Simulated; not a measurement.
Relaxation of a periodic cell of 25 atoms, CuSi₈O₁₆ (host SiO2, host structure P4_2/mnm, interstitial Cu), to a largest force component of 0.08 eV/Å in at most 25 steps.

Theory: DFT PBEsol, scalar-relativistic, plane waves, PAW. Settings: PAW set soft_1, cutoff 420 eV, k mesh 2x2x2, fermi-dirac smearing 0.05 eV, spin collinear.

```xyz
25
Lattice="-4.1043 -4.1043 0.0000 4.1043 -4.1043 0.0000 0.0000 0.0000 5.2834" Properties=species:S:1:pos:R:3:forces:R:3
Si 0.000 -4.104 0.000 4.14 0.24 1.72
Si 2.052 -2.052 1.321 -0.31 -1.16 1.07
O 1.253 -2.851 0.000 -0.09 0.24 -0.14
O 0.799 -0.799 1.321 0.06 -0.31 0.60
O -1.253 -5.357 0.000 5.58 -8.30 5.04
O 3.305 -3.305 1.321 -0.04 0.23 -0.09
Si 0.000 -4.104 2.642 1.05 -0.34 -0.96
Si 2.052 -2.052 3.963 0.19 -4.21 -1.87
O 1.253 -2.851 2.642 -0.25 -0.06 0.09
O 0.799 -0.799 3.963 -7.55 -4.74 -5.00
O -1.253 -5.357 2.642 0.27 0.17 -0.42
O 3.305 -3.305 3.963 0.22 0.10 0.13
Si 0.000 0.000 0.000 -4.33 -0.18 1.77
Si -2.052 -2.052 1.321 0.34 1.13 1.02
O -2.851 -2.851 0.000 -4.63 7.52 4.40
O 0.799 -4.903 1.321 0.07 -0.24 -0.10
O -1.253 -1.253 0.000 0.08 -0.22 -0.13
O -0.799 -3.305 1.321 -0.10 0.32 0.53
Si 0.000 0.000 2.642 -1.06 0.34 -0.95
Si -2.052 -2.052 3.963 -0.16 3.88 -1.72
O -2.851 -2.851 2.642 -0.25 -0.19 -0.38
O 0.799 -4.903 3.963 -0.23 -0.10 0.15
O -1.253 -1.253 2.642 0.25 0.07 0.09
O -0.799 -3.305 3.963 6.25 4.22 -4.18
Cu -2.061 -4.127 4.659 0.50 1.62 -0.67
```

Task: Where does it end, and by what steps?

Result: It converged. The threshold is loose, so the end isn't yet a minimum. Limits of this set-up: coarse k mesh, PAW files made for another functional. After 16 steps the energy has fallen by 5.586 eV; O5 moved furthest, 0.47 Å. The start is strongly strained (largest force component 8 eV/Å).

```
step  energy less start (eV)  largest force component (eV/Å)  accepted
   0                  0.0000                           8.303       yes
   1                 -3.1414                           4.445       yes
   2                 -5.1319                           1.183       yes
   3                 -5.4167                           0.598       yes
   4                 -5.2806                           1.002        no
   5                 -5.4654                           0.283       yes
   6                 -5.4962                           0.374       yes
   7                 -5.5122                           0.381       yes
   8                 -5.5222                           0.441       yes
   9                 -5.5312                           0.430       yes
  10                 -5.5529                           0.248       yes
  11                 -5.5567                           0.403       yes
  12                 -5.5778                           0.262       yes
  13                 -5.5153                           0.576        no
  14                 -5.5829                           0.142       yes
  15                 -5.5826                           0.108        no
  16                 -5.5856                           0.044       yes
```

```xyz
25
Lattice="-4.1043 -4.1043 0.0000 4.1043 -4.1043 0.0000 0.0000 0.0000 5.2834" Properties=species:S:1:pos:R:3
Si 0.116 -4.082 0.059
Si 2.103 -2.040 1.317
O 1.292 -2.841 0.016
O 0.788 -0.818 1.305
O -0.888 -5.510 0.261
O 3.242 -3.393 1.334
Si 0.010 -4.062 2.625
Si 2.079 -2.129 3.901
O 1.269 -2.830 2.598
O 0.505 -0.928 3.898
O -1.165 -5.358 2.571
O 3.262 -3.321 3.942
Si -0.134 -0.049 -0.002
Si -2.097 -2.044 1.340
O -2.983 -2.755 0.028
O 0.925 -4.799 1.381
O -1.329 -1.261 0.009
O -0.796 -3.244 1.320
Si -0.056 -0.028 2.611
Si -2.097 -1.975 3.930
O -2.905 -2.863 2.646
O 0.813 -4.840 3.953
O -1.316 -1.242 2.611
O -0.683 -3.129 3.900
Cu -2.017 -4.254 4.655
```

The run took 2.2 min on 2 threads of Intel(R) Xeon(R) Platinum 8259CL CPU @ 2.50GHz (Skylake/Cascade Lake), on a shared host, peak memory 0.72 GiB.
